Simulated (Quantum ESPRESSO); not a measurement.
# InPt (P1) in Quantum ESPRESSO: reference runs

Reference runs on InPt: the cell as given.

All numbers are computed with Quantum ESPRESSO 7.5; they aren't measurements. Logs are shortened: lines on timing, memory, paths and dates and some standing lists are left out, and cuts for length are marked.

## 1. Starting point

The typed cell holds 2 atoms: a = 5.415 Å, b = 5.447 Å, c = 5.412 Å, α = 33.38°, β = 32.10°, γ = 32.85°.

The cell comes from a database or a generator and needn't be the stable form of this composition.

## 2. Single point, PBE

Contents of pw.in:

```
&CONTROL
  calculation = 'scf'
  prefix = 'pwscf'
  outdir = './tmp'
  pseudo_dir = './pseudo'
  tprnfor = .true.
  tstress = .true.
  disk_io = 'nowf'
/
&SYSTEM
  ibrav = 0
  nat = 2
  ntyp = 2
  ecutwfc = 55
  ecutrho = 440
  nbnd = 22
  occupations = 'smearing'
  smearing = 'fd'
  degauss = 0.00367493
/
&ELECTRONS
  conv_thr = 4d-10
  electron_maxstep = 120
  mixing_beta = 0.5
/
ATOMIC_SPECIES
In   114.8180 In.pbe-dn-rrkjus_psl.0.2.2.UPF
Pt   195.0840 pt_pbe_v1.4.uspp.F.UPF
CELL_PARAMETERS angstrom
   1.5084451600    0.8594069600    5.1293844600
  -1.5625081300    0.9311999900    5.1339955600
   0.0351431000   -1.7467255700    5.1224281800
ATOMIC_POSITIONS crystal
In     0.4771897800    0.5243250700    0.5151158700
Pt     0.0228102200    0.9756749300    0.9848841300
K_POINTS automatic
10 10 10 0 0 0
```

Potentials or basis: SSSP 1.3 efficiency PBE.

Launch:

```console
> OMP_NUM_THREADS=1 pw.x -in pw.in > pw.out
```

pw.out:

```text
This program is part of the open-source Quantum ESPRESSO suite
     for quantum simulation of materials; please cite
         "P. Giannozzi et al., J. Phys.:Condens. Matter 21 395502 (2009);
         "P. Giannozzi et al., J. Phys.:Condens. Matter 29 465901 (2017);
         "P. Giannozzi et al., J. Chem. Phys. 152 154105 (2020);
     in publications or presentations arising from this work. More details at

     file In.pbe-dn-rrkjus_psl.0.2.2.UPF: wavefunction(s)  5S renormalized

     G-vector sticks info
     --------------------
     sticks:   dense  smooth     PW     G-vecs:    dense   smooth      PW
     Sum        2007    1003    323                43725    15461    2949

     Using Slab Decomposition

     bravais-lattice index     =            0
     lattice parameter (alat)  =      10.2333  a.u.
     unit-cell volume          =     280.6483 (a.u.)^3
     number of atoms/cell      =            2
     number of atomic types    =            2
     number of electrons       =        29.00
     number of Kohn-Sham states=           22
     kinetic-energy cutoff     =      55.0000  Ry
     charge density cutoff     =     440.0000  Ry
     scf convergence threshold =      4.0E-10
     mixing beta               =       0.5000
     number of iterations used =            8  plain     mixing
     Exchange-correlation=  SLA  PW   PBX  PBC
                           (   1   4   3   4   0   0   0)

     celldm(1)=  10.233276  celldm(2)=   0.000000  celldm(3)=   0.000000
     celldm(4)=   0.000000  celldm(5)=   0.000000  celldm(6)=   0.000000

     crystal axes: (cart. coord. in units of alat)
               a(1) = (   0.278557   0.158702   0.947217 )
               a(2) = (  -0.288540   0.171960   0.948068 )
               a(3) = (   0.006490  -0.322559   0.945932 )

     reciprocal axes: (cart. coord. in units 2 pi/alat)
               b(1) = (  1.788808  1.065687  0.351122 )
               b(2) = ( -1.739873  0.982661  0.347020 )
               b(3) = ( -0.047435 -2.052014  0.357756 )

     PseudoPot. # 1 for In read from file:
     In.pbe-dn-rrkjus_psl.0.2.2.UPF
     Pseudo is Ultrasoft + core correction, Zval = 13.0
     Generated using "atomic" code by A. Dal Corso  v.5.0.99 svn rev. 10869
     Using radial grid of 1241 points,  6 beta functions with:
                l(1) =   0
                l(2) =   0
                l(3) =   1
                l(4) =   1
                l(5) =   2
                l(6) =   2
     Q(r) pseudized with 0 coefficients

     PseudoPot. # 2 for Pt read from file:
     pt_pbe_v1.4.uspp.F.UPF
     Pseudo is Ultrasoft + core correction, Zval = 16.0
     Generated by new atomic code, or converted to UPF format
     Using radial grid of  985 points,  6 beta functions with:
                l(1) =   0
                l(2) =   0
                l(3) =   1
                l(4) =   1
                l(5) =   2
                l(6) =   2
     Q(r) pseudized with  8 coefficients,  rinner =    1.300   1.300   1.300
                                                       1.300   1.300

     atomic species   valence    mass     pseudopotential
     In               13.00   114.81800     In( 1.00)
     Pt               16.00   195.08400     Pt( 1.00)

     No symmetry found

   Cartesian axes

     site n.     atom                  positions (alat units)
         1        In     tau(   1) = (  -0.0150215  -0.0002612   1.4363629  )
         2        Pt     tau(   2) = (  -0.2687760  -0.1462860   1.8782464  )

     number of k points=   504  Fermi-Dirac smearing, width (Ry)=  0.0037

     Number of k-points >= 100: set verbosity='high' to print them.

     Dense  grid:    43725 G-vectors     FFT dimensions: (  72,  72,  72)

     Smooth grid:    15461 G-vectors     FFT dimensions: (  50,  50,  50)

     Initial potential from superposition of free atoms

     starting charge      28.4963, renormalised to      29.0000

     negative rho (up, down):  1.870E-01 0.000E+00
     Starting wfcs are   21 randomized atomic wfcs +    1 random wfcs

     Self-consistent Calculation

     iteration #  1     ecut=    55.00 Ry     beta= 0.50
     Davidson diagonalization with overlap
     ethr =  1.00E-02,  avg # of iterations =  5.0

     negative rho (up, down):  1.755E-01 0.000E+00

     total energy              =    -355.26368839 Ry
     estimated scf accuracy    <       0.80939708 Ry

     iteration #  2     ecut=    55.00 Ry     beta= 0.50
     Davidson diagonalization with overlap
     ethr =  2.79E-03,  avg # of iterations =  2.0

     negative rho (up, down):  1.779E-01 0.000E+00

     total energy              =    -355.37491167 Ry
     estimated scf accuracy    <       0.80579443 Ry

     iteration #  3     ecut=    55.00 Ry     beta= 0.50
     Davidson diagonalization with overlap
     ethr =  2.78E-03,  avg # of iterations =  1.3

     negative rho (up, down):  1.769E-01 0.000E+00

     total energy              =    -355.52797340 Ry
     estimated scf accuracy    <       0.03717574 Ry

     iteration #  4     ecut=    55.00 Ry     beta= 0.50
     Davidson diagonalization with overlap
     ethr =  1.28E-04,  avg # of iterations =  3.2

     negative rho (up, down):  1.770E-01 0.000E+00

     total energy              =    -355.53535478 Ry
     estimated scf accuracy    <       0.00178055 Ry

     iteration #  5     ecut=    55.00 Ry     beta= 0.50
     Davidson diagonalization with overlap
     ethr =  6.14E-06,  avg # of iterations =  6.4

     negative rho (up, down):  1.770E-01 0.000E+00

     total energy              =    -355.53605363 Ry
     estimated scf accuracy    <       0.00048994 Ry

     iteration #  6     ecut=    55.00 Ry     beta= 0.50
     Davidson diagonalization with overlap
     ethr =  1.69E-06,  avg # of iterations =  2.2

     negative rho (up, down):  1.770E-01 0.000E+00

     total energy              =    -355.53613070 Ry
     estimated scf accuracy    <       0.00000897 Ry

     iteration #  7     ecut=    55.00 Ry     beta= 0.50
     Davidson diagonalization with overlap
     ethr =  3.09E-08,  avg # of iterations =  4.3

     negative rho (up, down):  1.770E-01 0.000E+00

     total energy              =    -355.53613727 Ry
     estimated scf accuracy    <       0.00000231 Ry

     iteration #  8     ecut=    55.00 Ry     beta= 0.50
     Davidson diagonalization with overlap
     ethr =  7.96E-09,  avg # of iterations =  2.0

     negative rho (up, down):  1.770E-01 0.000E+00

     total energy              =    -355.53613702 Ry
     estimated scf accuracy    <       0.00000184 Ry

     iteration #  9     ecut=    55.00 Ry     beta= 0.50
     Davidson diagonalization with overlap
     ethr =  6.33E-09,  avg # of iterations =  1.1

     negative rho (up, down):  1.770E-01 0.000E+00

     total energy              =    -355.53613735 Ry
     estimated scf accuracy    <       0.00000019 Ry

     iteration # 10     ecut=    55.00 Ry     beta= 0.50
     Davidson diagonalization with overlap
     ethr =  6.67E-10,  avg # of iterations =  1.8

     negative rho (up, down):  1.770E-01 0.000E+00

     total energy              =    -355.53613739 Ry
     estimated scf accuracy    <          3.0E-09 Ry

     iteration # 11     ecut=    55.00 Ry     beta= 0.50
     Davidson diagonalization with overlap
     ethr =  1.04E-11,  avg # of iterations =  4.9

     negative rho (up, down):  1.770E-01 0.000E+00

     End of self-consistent calculation

     Number of k-points >= 100: set verbosity='high' to print the bands.

     the Fermi energy is    14.0327 ev

!    total energy              =    -355.53613739 Ry
     estimated scf accuracy    <          1.1E-10 Ry
     smearing contrib. (-TS)   =      -0.00069481 Ry
     internal energy E=F+TS    =    -355.53544259 Ry

     The total energy is F=E-TS. E is the sum of the following terms:
     one-electron contribution =     -82.27301436 Ry
     hartree contribution      =      64.84748577 Ry
     xc contribution           =    -104.48644568 Ry
     ewald contribution        =    -233.62346831 Ry

     convergence has been achieved in  11 iterations

     negative rho (up, down):  1.770E-01 0.000E+00

     Forces acting on atoms (cartesian axes, Ry/au):

     atom    1 type  1   force =     0.00296853    0.00129762   -0.00935517
     atom    2 type  2   force =    -0.00296853   -0.00129762    0.00935517

     Total force =     0.014001     Total SCF correction =     0.000016

     Computing stress (Cartesian axis) and pressure

     negative rho (up, down):  1.770E-01 0.000E+00
          total   stress  (Ry/bohr**3)                   (kbar)     P=      -93.86
  -0.00034712   0.00008225  -0.00002800          -51.06       12.10       -4.12
   0.00008225  -0.00031295  -0.00002108           12.10      -46.04       -3.10
  -0.00002800  -0.00002108  -0.00125415           -4.12       -3.10     -184.49

=------------------------------------------------------------------------------=
   JOB DONE.
=------------------------------------------------------------------------------=
```

Wall time 9.2 min (1 thread of Intel Xeon Platinum 8488C (Sapphire Rapids), shared host); peak memory 0.53 GiB.

What came out:

| Property | Result |
| --- | --- |
| Free energy | -4837.3156 eV |
| Pressure | -9.4 GPa |
| Largest force | 0.255 eV/Å |
| Band gap on the k mesh | none (metal or under the smearing width) |

Forces in eV/Å, atoms in the order of the input:
```
In   0.076  0.033 -0.241
Pt  -0.076 -0.033  0.241
```

Levels at points of the mesh, in eV from the Fermi level:
```tsv
k point	band 11	band 12	band 13	band 14	band 15	band 16	band 17	band 18	band 19	band 20
(0.00, 0.00, 0.00)	-2.51	-2.20	-1.99	-1.19	-1.08	0.16	11.57	12.63	13.33	13.82
(0.00, 0.00, -0.50)	-3.34	-2.89	-1.69	-0.11	0.39	2.70	3.82	6.61	7.94	8.33
(0.00, -0.50, 0.00)	-3.59	-3.13	-1.54	-0.11	0.32	2.55	3.52	6.08	8.05	8.79
(0.00, -0.50, -0.50)	-2.98	-2.04	-1.63	-0.02	0.30	0.55	3.75	6.20	7.68	11.01
(-0.50, 0.00, 0.00)	-3.24	-2.70	-1.80	-0.03	0.43	2.74	4.25	6.95	7.54	8.09
(-0.50, 0.00, -0.50)	-3.14	-2.24	-1.42	-0.11	-0.05	0.18	3.10	7.12	7.60	12.04
(-0.50, -0.50, 0.00)	-3.02	-2.16	-1.56	-0.10	0.23	0.42	3.56	6.78	7.25	11.31
(-0.50, -0.50, -0.50)	-3.40	-2.53	-2.02	-1.23	-1.11	6.12	7.85	12.30	13.37	13.89
```

Spin-orbit coupling is left out, which matters for the levels of Pt.
